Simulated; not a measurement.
**C6H17Cl2HfNSi: single points with varied inputs**

Aim: run C6H17Cl2HfNSi under a spread of inputs, and see what each costs and gives.

Program: an electronic-structure code, Gaussian basis. Level of theory: the settings change from run to run. These are calculated values, not measurements.

### Step 1. The molecule

The structure was relaxed beforehand with PBE0-D4 in a triple-zeta def2 set. Hf takes a core potential in def2 sets; no spin-orbit term is included.

SMILES `C[N](C)[Hf]([Cl])([Cl])[CH2][Si](C)(C)C`, 28 atoms, charge 0, spin multiplicity 1.

Atoms are counted from 1 here; the program's logs count them from 0.

Bond lengths: C1–N2 1.446 Å, C1–H12 1.098 Å, C1–H13 1.096 Å, C1–H14 1.098 Å, N2–C3 1.443 Å, N2–Hf4 1.996 Å, C3–H15 1.098 Å, C3–H16 1.092 Å, C3–H17 1.098 Å, Hf4–Cl5 2.359 Å, Hf4–Cl6 2.363 Å, Hf4–C7 2.191 Å, C7–Si8 1.876 Å, C7–H18 1.100 Å, C7–H19 1.101 Å, Si8–C9 1.873 Å, Si8–C10 1.877 Å, Si8–C11 1.879 Å and more. Angles: N2–C1–H12 111.4°, N2–C1–H13 111.2°, N2–C1–H14 111.4°, H12–C1–H13 107.5°, H12–C1–H14 108.2°, H13–C1–H14 107.0°, C1–N2–C3 113.2°, C1–N2–Hf4 117.4°, C3–N2–Hf4 129.3°, N2–C3–H15 111.2°, N2–C3–H16 110.8°, N2–C3–H17 111.2°, H15–C3–H16 107.9°, H15–C3–H17 107.8°, H16–C3–H17 107.8°, N2–Hf4–Cl5 111.1°, N2–Hf4–Cl6 109.6°, N2–Hf4–C7 102.8° and more.

### Step 2. PBE0-DH/def2-TZVPD

Options: atoms shaken by 0.03 Å, high accuracy.

Contents of in.yaml:

```yaml
crystal:
  periodic: [false, false, false]
  atoms:
    - {symbol: C, position_ang: [0.263832, 1.297233, 2.812150]}
    - {symbol: N, position_ang: [0.107973, 1.861164, 1.500887]}
    - {symbol: C, position_ang: [1.178865, 2.686767, 1.119776]}
    - {symbol: Hf, position_ang: [-1.526385, 1.350851, 0.548174]}
    - {symbol: Cl, position_ang: [-1.614059, 2.464928, -1.537545]}
    - {symbol: Cl, position_ang: [-3.416876, 1.646112, 1.907525]}
    - {symbol: C, position_ang: [-1.301574, -0.819478, 0.193713]}
    - {symbol: Si, position_ang: [-0.141688, -1.367121, -1.108744]}
    - {symbol: C, position_ang: [-0.947910, -1.273016, -2.787042]}
    - {symbol: C, position_ang: [0.426066, -3.121400, -0.796908]}
    - {symbol: C, position_ang: [1.460919, -0.327524, -1.099652]}
    - {symbol: H, position_ang: [1.177824, 0.649720, 2.864813]}
    - {symbol: H, position_ang: [-0.591144, 0.662184, 3.124095]}
    - {symbol: H, position_ang: [0.373473, 2.091192, 3.573426]}
    - {symbol: H, position_ang: [1.332779, 3.570113, 1.825621]}
    - {symbol: H, position_ang: [1.022000, 3.158903, 0.151372]}
    - {symbol: H, position_ang: [2.149894, 2.157834, 1.077771]}
    - {symbol: H, position_ang: [-2.305101, -1.230761, 0.018315]}
    - {symbol: H, position_ang: [-0.937447, -1.203341, 1.147222]}
    - {symbol: H, position_ang: [-1.195501, -0.259203, -3.033282]}
    - {symbol: H, position_ang: [-1.764873, -1.866808, -2.845009]}
    - {symbol: H, position_ang: [-0.242005, -1.656787, -3.492538]}
    - {symbol: H, position_ang: [1.069747, -3.552252, -1.545208]}
    - {symbol: H, position_ang: [0.892448, -3.253774, 0.178982]}
    - {symbol: H, position_ang: [-0.493846, -3.824036, -0.760363]}
    - {symbol: H, position_ang: [1.223510, 0.690482, -1.393687]}
    - {symbol: H, position_ang: [1.921444, -0.272142, -0.117762]}
    - {symbol: H, position_ang: [2.172035, -0.739716, -1.750075]}
basis:
  gaussian: {orbitals: def2-TZVPD}
hamiltonian: {xc: {name: PBE0-DH}}
accuracy: high
output: {forces: true}
```

Command:

```sh
$ dft run in.yaml --threads 11 --pin off --events-out ev --progress --plain --max-ram 174080MiB --backend cuda --devices 0, --max-vram 75GiB
```

The program printed:

```text
Functional definition: PBE0-DH
  name "PBE0-DH"
  cite "Brémond & Adamo, J. Chem. Phys. 135, 024106 (2011) doi:10.1063/1.3604569"
  cite "Perdew, Burke & Ernzerhof, Phys. Rev. Lett. 77, 3865 (1996) doi:10.1103/PhysRevLett.77.3865"
  parameter a = 1/2
  parameter c = 1/8
  exchange = (1 - a)*pbe_x + a*exact_x
  correlation = (1 - c)*pbe_c + c*(mp2_os + mp2_ss)
9772 factors; integrals over basis functions are off by at most 4.0e-6 eV
mean field evaluation 1: about -42179.4679 eV, gradient 9.0e1 eV
mean field evaluation 2: about -42179.6061 eV, gradient 9.0e1 eV
mean field evaluation 4: about -42196.4870 eV, gradient 2.3e1 eV
mean field evaluation 8: about -42197.6436 eV, gradient 3.8e-1 eV
mean field evaluation 16: about -42197.6500 eV, gradient 4.7e-4 eV
mean field -42197.65003600 eV, -1550.7350362284 hartree, gradient 6.3e-8 eV, S^2 0.000000; 0 other end points of the search recorded, 0 dependent functions left out
22 core orbitals not correlated: weight in the atoms' cores, before any rotation towards them, 1.000 or more for the frozen orbitals, at most 0.000 for the correlated occupied ones
reference -42197.65004045 eV, -1550.7350363921 hartree; 38, 38 occupied and 530, 530 virtual orbitals, 9772 factors
second order -68.56055472 eV of doubles, -0.00000000 eV of singles
the calculation of the forces begins
Total energy: -42206.22010979 eV, -1551.0499806314 hartree
Atom 0 at     0.263832     1.297233     2.812150 Å, force     0.578401    -0.563013     0.755335 eV/Å
Atom 1 at     0.107973     1.861164     1.500887 Å, force    -0.106666    -0.334626     0.568251 eV/Å
Atom 2 at     1.178865     2.686767     1.119776 Å, force     1.462215     1.850120     0.365436 eV/Å
Atom 3 at    -1.526385     1.350851     0.548174 Å, force    -0.660325    -0.226231    -0.905861 eV/Å
Atom 4 at    -1.614059     2.464928    -1.537545 Å, force     0.003798    -0.081536     0.146283 eV/Å
Atom 5 at    -3.416876     1.646112     1.907525 Å, force    -0.159406     0.008106     0.175231 eV/Å
Atom 6 at    -1.301574    -0.819478     0.193713 Å, force    -0.478329     0.592108     0.386900 eV/Å
Atom 7 at    -0.141688    -1.367121    -1.108744 Å, force     1.181248    -0.189948    -0.330595 eV/Å
Atom 8 at    -0.947910    -1.273016    -2.787042 Å, force     2.491359     1.416946     0.830832 eV/Å
Atom 9 at     0.426066    -3.121400    -0.796908 Å, force    -2.058597    -1.462871     0.488941 eV/Å
Atom 10 at     1.460919    -0.327524    -1.099652 Å, force    -1.684175     0.374718     0.974769 eV/Å
Atom 11 at     1.177824     0.649720     2.864813 Å, force    -0.642026     0.449499    -0.025983 eV/Å
Atom 12 at    -0.591144     0.662184     3.124095 Å, force     0.300558     0.347237    -0.281125 eV/Å
Atom 13 at     0.373473     2.091192     3.573426 Å, force    -0.080102    -0.279345    -0.221364 eV/Å
Atom 14 at     1.332779     3.570113     1.825621 Å, force    -0.243336    -1.080746    -0.540761 eV/Å
Atom 15 at     1.022000     3.158903     0.151372 Å, force    -0.105277    -0.218029    -0.138651 eV/Å
Atom 16 at     2.149894     2.157834     1.077771 Å, force    -0.384571     0.042695     0.036558 eV/Å
Atom 17 at    -2.305101    -1.230761     0.018315 Å, force     0.114680    -0.025418     0.045944 eV/Å
Atom 18 at    -0.937447    -1.203341     1.147222 Å, force    -0.007512    -0.164155     0.238407 eV/Å
Atom 19 at    -1.195501    -0.259203    -3.033282 Å, force    -0.173593     0.501183    -0.260362 eV/Å
Atom 20 at    -1.764873    -1.866808    -2.845009 Å, force    -2.795939    -1.802400    -0.103277 eV/Å
Atom 21 at    -0.242005    -1.656787    -3.492538 Å, force     0.527577    -0.075974    -0.657406 eV/Å
Atom 22 at     1.069747    -3.552252    -1.545208 Å, force     0.370595     0.046392    -0.353016 eV/Å
Atom 23 at     0.892448    -3.253774     0.178982 Å, force     0.138104     0.159739     0.002474 eV/Å
Atom 24 at    -0.493846    -3.824036    -0.760363 Å, force     1.312736     1.108122    -0.094430 eV/Å
Atom 25 at     1.223510     0.690482    -1.393687 Å, force     0.160199     0.208286    -0.207964 eV/Å
Atom 26 at     1.921444    -0.272142    -0.117762 Å, force    -0.062008    -0.091122     0.227208 eV/Å
Atom 27 at     2.172035    -0.739716    -1.750075 Å, force     1.000392    -0.509737    -1.121773 eV/Å
Dipole moment:     0.499707    -0.083509     0.319801 e Å
```

It took 22 s on 1 × H100 with 11 threads of AMD EPYC 7R13, shared host; peak host memory 17 GiB.

Largest force 3.328 eV/Å, dipole 2.88 D.

### Step 3. PBE/def2-SVPD

This run has charge +1, multiplicity 2.

Contents of in.yaml:

```yaml
crystal:
  periodic: [false, false, false]
  atoms:
    - {symbol: C, position_ang: [0.287086, 1.300757, 2.839930]}
    - {symbol: N, position_ang: [0.105535, 1.882942, 1.528590]}
    - {symbol: C, position_ang: [1.197129, 2.738254, 1.129048]}
    - {symbol: Hf, position_ang: [-1.548483, 1.389499, 0.525385]}
    - {symbol: Cl, position_ang: [-1.619266, 2.462426, -1.574788]}
    - {symbol: Cl, position_ang: [-3.432523, 1.651831, 1.927999]}
    - {symbol: C, position_ang: [-1.309558, -0.767471, 0.226254]}
    - {symbol: Si, position_ang: [-0.121343, -1.364371, -1.097753]}
    - {symbol: C, position_ang: [-0.944563, -1.256271, -2.777030]}
    - {symbol: C, position_ang: [0.372038, -3.144851, -0.764549]}
    - {symbol: C, position_ang: [1.433498, -0.308712, -1.093103]}
    - {symbol: H, position_ang: [1.182754, 0.666110, 2.875941]}
    - {symbol: H, position_ang: [-0.569858, 0.676487, 3.117784]}
    - {symbol: H, position_ang: [0.384541, 2.074533, 3.612386]}
    - {symbol: H, position_ang: [1.326155, 3.571585, 1.832272]}
    - {symbol: H, position_ang: [1.017414, 3.159953, 0.138021]}
    - {symbol: H, position_ang: [2.143398, 2.182513, 1.090834]}
    - {symbol: H, position_ang: [-2.300933, -1.202830, 0.032523]}
    - {symbol: H, position_ang: [-0.970370, -1.175836, 1.190332]}
    - {symbol: H, position_ang: [-1.242046, -0.231476, -3.012540]}
    - {symbol: H, position_ang: [-1.838918, -1.884286, -2.815884]}
    - {symbol: H, position_ang: [-0.265619, -1.596862, -3.563665]}
    - {symbol: H, position_ang: [1.053036, -3.517374, -1.535171]}
    - {symbol: H, position_ang: [0.876146, -3.239514, 0.201252]}
    - {symbol: H, position_ang: [-0.504871, -3.797514, -0.747363]}
    - {symbol: H, position_ang: [1.223339, 0.722974, -1.390307]}
    - {symbol: H, position_ang: [1.894115, -0.286259, -0.101504]}
    - {symbol: H, position_ang: [2.172146, -0.706237, -1.794895]}
basis:
  gaussian: {orbitals: def2-SVPD}
total_charge: 1
magnetization: {spin_polarized: true, initial_magnetization: 1}
hamiltonian: {xc: {name: PBE}}
```

Launched as before.

The program printed:

```text
Functional definition: PBE
  name "PBE"
  cite "Perdew, Burke & Ernzerhof, Phys. Rev. Lett. 77, 3865 (1996) doi:10.1103/PhysRevLett.77.3865"
  parent pbe
  parameter kappa = 0.804
  parameter beta = 0.06672455060314922
  exchange = pbe_x(kappa = kappa, mu = beta*pi^2/3)
  correlation = pbe_c(beta = beta)
3377 factors; their error is unknown
mean field evaluation 1: about -42127.7762 eV, gradient 9.8e1 eV
mean field evaluation 2: about -41626.2358 eV, gradient 2.7e2 eV
mean field evaluation 4: about -42160.0988 eV, gradient 5.8e1 eV
mean field evaluation 8: about -42177.4239 eV, gradient 6.0e0 eV
mean field evaluation 16: about -42177.4861 eV, gradient 3.4e-1 eV
mean field evaluation 32: about -42177.4865 eV, gradient 2.7e-5 eV
mean field evaluation 64: about -42177.2217 eV, gradient 4.4e0 eV
mean field -42177.48645181 eV, -1549.9940381768 hartree, gradient 2.0e-5 eV, S^2 0.754103; 6 other end points of the search recorded, 0 dependent functions left out
reference -42177.48653119 eV, -1549.9940410940 hartree; 60, 59 occupied and 329, 330 virtual orbitals, 3377 factors
Total energy: -42177.48653119 eV, -1549.9940410940 hartree
```

It took 8 s on 1 × H100 with 11 threads of AMD EPYC 7R13, shared host; peak host memory 2.1 GiB.

⟨S²⟩ 0.754.

### Step 4. SPW92/def2-TZVP

Set apart from the defaults: multiplicity 3.

in.yaml, as its differences from that of step 3:

```diff
@@ -32,5 +32,5 @@
 basis:
-  gaussian: {orbitals: def2-SVPD}
-total_charge: 1
-magnetization: {spin_polarized: true, initial_magnetization: 1}
-hamiltonian: {xc: {name: PBE}}
+  gaussian: {orbitals: def2-TZVP}
+magnetization: {spin_polarized: true, initial_magnetization: 2}
+hamiltonian: {xc: {name: SPW92}}
+output: {forces: true}
```

The command is unchanged.

The program printed:

```text
Functional definition: SPW92
  name "SPW92"
  cite "Dirac, Proc. Camb. Phil. Soc. 26, 376 (1930) doi:10.1017/S0305004100016108"
  cite "Slater, Phys. Rev. 81, 385 (1951) doi:10.1103/PhysRev.81.385"
  cite "Perdew & Wang, Phys. Rev. B 45, 13244 (1992) doi:10.1103/PhysRevB.45.13244"
  exchange = slater_x
  correlation = pw_c
3092 factors; their error is unknown
mean field evaluation 1: about -41981.1142 eV, gradient 1.1e2 eV
mean field evaluation 2: about -41648.4803 eV, gradient 2.4e2 eV
mean field evaluation 4: about -42020.6834 eV, gradient 5.5e1 eV
mean field evaluation 8: about -42035.4552 eV, gradient 1.2e1 eV
mean field evaluation 16: about -42036.5407 eV, gradient 3.7e-1 eV
mean field evaluation 32: about -42036.4737 eV, gradient 1.5e-4 eV
mean field evaluation 64: about -42031.6244 eV, gradient 1.9e1 eV
mean field evaluation 96: about -42035.5409 eV, gradient 2.5e0 eV
mean field evaluation 128: about -42036.4238 eV, gradient 1.2e0 eV
mean field -42036.47372143 eV, -1544.8119159171 hartree, gradient 6.1e-6 eV, S^2 2.002098; 10 other end points of the search recorded, 0 dependent functions left out
the calculation of the forces begins
reference -42036.47378755 eV, -1544.8119183470 hartree; 61, 59 occupied and 409, 411 virtual orbitals, 3092 factors
Total energy: -42036.47378755 eV, -1544.8119183470 hartree
Atom 0 at     0.287086     1.300757     2.839930 Å, force    -0.237453     0.210251    -0.639422 eV/Å
Atom 1 at     0.105535     1.882942     1.528590 Å, force     2.076617     0.938365     1.369791 eV/Å
Atom 2 at     1.197129     2.738254     1.129048 Å, force    -0.656438    -0.360520     0.049851 eV/Å
Atom 3 at    -1.548483     1.389499     0.525385 Å, force    -1.342636    -0.660841    -0.783728 eV/Å
Atom 4 at    -1.619266     2.462426    -1.574788 Å, force     0.019833     0.196067    -0.374708 eV/Å
Atom 5 at    -3.432523     1.651831     1.927999 Å, force    -0.153252     0.118397     0.156361 eV/Å
Atom 6 at    -1.309558    -0.767471     0.226254 Å, force     0.121473    -1.175865    -0.835410 eV/Å
Atom 7 at    -0.121343    -1.364371    -1.097753 Å, force    -0.034185     0.574955    -0.484616 eV/Å
Atom 8 at    -0.944563    -1.256271    -2.777030 Å, force     0.246498    -0.075657     0.506449 eV/Å
Atom 9 at     0.372038    -3.144851    -0.764549 Å, force    -0.159024     0.219349     0.201689 eV/Å
Atom 10 at     1.433498    -0.308712    -1.093103 Å, force    -0.354434    -0.266396     0.032710 eV/Å
Atom 11 at     1.182754     0.666110     2.875941 Å, force     0.485192    -0.168820    -0.002128 eV/Å
Atom 12 at    -0.569858     0.676487     3.117784 Å, force    -0.257902    -0.092016    -0.019403 eV/Å
Atom 13 at     0.384541     2.074533     3.612386 Å, force     0.132321     0.303823     0.269728 eV/Å
Atom 14 at     1.326155     3.571585     1.832272 Å, force     0.115965     0.197794     0.327217 eV/Å
Atom 15 at     1.017414     3.159953     0.138021 Å, force    -0.188950     0.036315    -0.272500 eV/Å
Atom 16 at     2.143398     2.182513     1.090834 Å, force     0.360108    -0.225204     0.116290 eV/Å
Atom 17 at    -2.300933    -1.202830     0.032523 Å, force    -0.336143    -0.095086    -0.061487 eV/Å
Atom 18 at    -0.970370    -1.175836     1.190332 Å, force     0.017514     0.214902     0.597058 eV/Å
Atom 19 at    -1.242046    -0.231476    -3.012540 Å, force    -0.081326     0.341611     0.002879 eV/Å
Atom 20 at    -1.838918    -1.884286    -2.815884 Å, force    -0.244914    -0.174369     0.008103 eV/Å
Atom 21 at    -0.265619    -1.596862    -3.563665 Å, force     0.203670    -0.105450    -0.197676 eV/Å
Atom 22 at     1.053036    -3.517374    -1.535171 Å, force     0.185937     0.035040    -0.278824 eV/Å
Atom 23 at     0.876146    -3.239514     0.201252 Å, force     0.131966    -0.018865     0.261983 eV/Å
Atom 24 at    -0.504871    -3.797514    -0.747363 Å, force    -0.252959    -0.131249     0.002998 eV/Å
Atom 25 at     1.223339     0.722974    -1.390307 Å, force    -0.144104     0.303443    -0.099540 eV/Å
Atom 26 at     1.894115    -0.286259    -0.101504 Å, force     0.155079    -0.015884     0.327728 eV/Å
Atom 27 at     2.172146    -0.706237    -1.794895 Å, force     0.191547    -0.124090    -0.181391 eV/Å
Dipole moment:     1.123356    -0.407885     0.452131 e Å
```

Run time: 9 s. Hardware: 1 × H100 with 11 threads of AMD EPYC 7R13, shared host; peak host memory 2.1 GiB.

Largest force 2.659 eV/Å, dipole 6.14 D, ⟨S²⟩ 2.002.

### Step 5. LC-wPBE/ANO-RCC-VTZP

Set apart from the defaults: atoms shaken by 0.15 Å, a grid of angular degree 11, finite nuclei, high accuracy.

Contents of in.yaml:

```yaml
crystal:
  periodic: [false, false, false]
  atoms:
    - {symbol: C, position_ang: [0.144310, 1.444414, 3.086493]}
    - {symbol: N, position_ang: [0.032733, 2.007395, 1.737816]}
    - {symbol: C, position_ang: [1.223005, 2.612777, 1.019461]}
    - {symbol: Hf, position_ang: [-1.398872, 1.206812, 0.348105]}
    - {symbol: Cl, position_ang: [-1.610092, 2.336720, -1.565473]}
    - {symbol: Cl, position_ang: [-3.521609, 1.581747, 1.530711]}
    - {symbol: C, position_ang: [-1.487108, -0.747985, 0.239764]}
    - {symbol: Si, position_ang: [-0.163198, -1.527055, -1.238573]}
    - {symbol: C, position_ang: [-1.033123, -1.364156, -2.633891]}
    - {symbol: C, position_ang: [0.414929, -3.202503, -0.981111]}
    - {symbol: C, position_ang: [1.616861, -0.592786, -1.265235]}
    - {symbol: H, position_ang: [1.155989, 0.516860, 2.814038]}
    - {symbol: H, position_ang: [-0.662768, 0.733262, 3.072987]}
    - {symbol: H, position_ang: [0.107490, 2.183816, 3.711536]}
    - {symbol: H, position_ang: [1.403754, 3.391893, 2.197587]}
    - {symbol: H, position_ang: [1.404319, 2.964263, 0.240787]}
    - {symbol: H, position_ang: [2.082435, 2.315949, 0.944166]}
    - {symbol: H, position_ang: [-2.575046, -1.332479, 0.054368]}
    - {symbol: H, position_ang: [-1.030879, -1.004044, 1.209032]}
    - {symbol: H, position_ang: [-0.974278, -0.285786, -3.079607]}
    - {symbol: H, position_ang: [-1.964194, -2.183317, -2.690740]}
    - {symbol: H, position_ang: [-0.068915, -1.520444, -3.451155]}
    - {symbol: H, position_ang: [1.005288, -3.664561, -1.513553]}
    - {symbol: H, position_ang: [0.992679, -3.417817, 0.343811]}
    - {symbol: H, position_ang: [-0.458045, -3.675647, -0.480307]}
    - {symbol: H, position_ang: [1.056089, 0.676797, -1.364789]}
    - {symbol: H, position_ang: [1.830972, -0.263133, -0.180505]}
    - {symbol: H, position_ang: [2.152435, -0.581856, -1.523564]}
basis:
  gaussian: {orbitals: ANO-RCC-VTZP, final_grid: {core_spheres: 5, valence_spheres: 4, degree: 11}, nuclear_model: gaussian}
hamiltonian: {xc: {name: LC-wPBE}}
accuracy: high
```

Same command.

The program printed:

```text
Functional definition: LC-wPBE
  name "LC-wPBE"
  cite "Vydrov & Scuseria, J. Chem. Phys. 125, 234109 (2006) doi:10.1063/1.2409292"
  cite "Heyd & Scuseria, J. Chem. Phys. 120, 7274 (2004) doi:10.1063/1.1668634"
  cite "Ernzerhof & Perdew, J. Chem. Phys. 109, 3313 (1998) doi:10.1063/1.476928"
  cite "Perdew, Burke & Ernzerhof, Phys. Rev. Lett. 77, 3865 (1996) doi:10.1103/PhysRevLett.77.3865"
  parent pbe
  parameter omega = 0.4/bohr
  exchange = pbe_x_sr(omega) + exact_x_lr(omega)
  correlation = pbe_c
12489 factors; integrals over basis functions are off by at most 6.0e-9 eV
2170 factors; integrals over basis functions are off by at most 1.9e-9 eV
mean field evaluation 1: about -451254.1233 eV, gradient 1.1e2 eV
mean field evaluation 2: about -451253.4980 eV, gradient 1.5e2 eV
mean field evaluation 4: about -451275.3657 eV, gradient 6.0e0 eV
mean field evaluation 8: about -451275.4918 eV, gradient 1.9e0 eV
mean field evaluation 16: about -451275.4980 eV, gradient 1.7e-3 eV
mean field evaluation 32: about -451275.4980 eV, gradient 5.1e-8 eV
mean field -451275.49803169 eV, -16584.0686671456 hartree, gradient 5.1e-8 eV, S^2 0.000000; 0 other end points of the search recorded, 0 dependent functions left out
reference -451275.49803169 eV, -16584.0686671457 hartree; 90, 90 occupied and 564, 564 virtual orbitals, 12489 factors
Total energy: -451275.49803169 eV, -16584.0686671457 hartree
Relativity: scalar
```

Run time: 2 min. Hardware: 1 × H100 with 11 threads of AMD EPYC 7R13, shared host; peak host memory 4.4 GiB.

(Continued in part 2 of 2.)
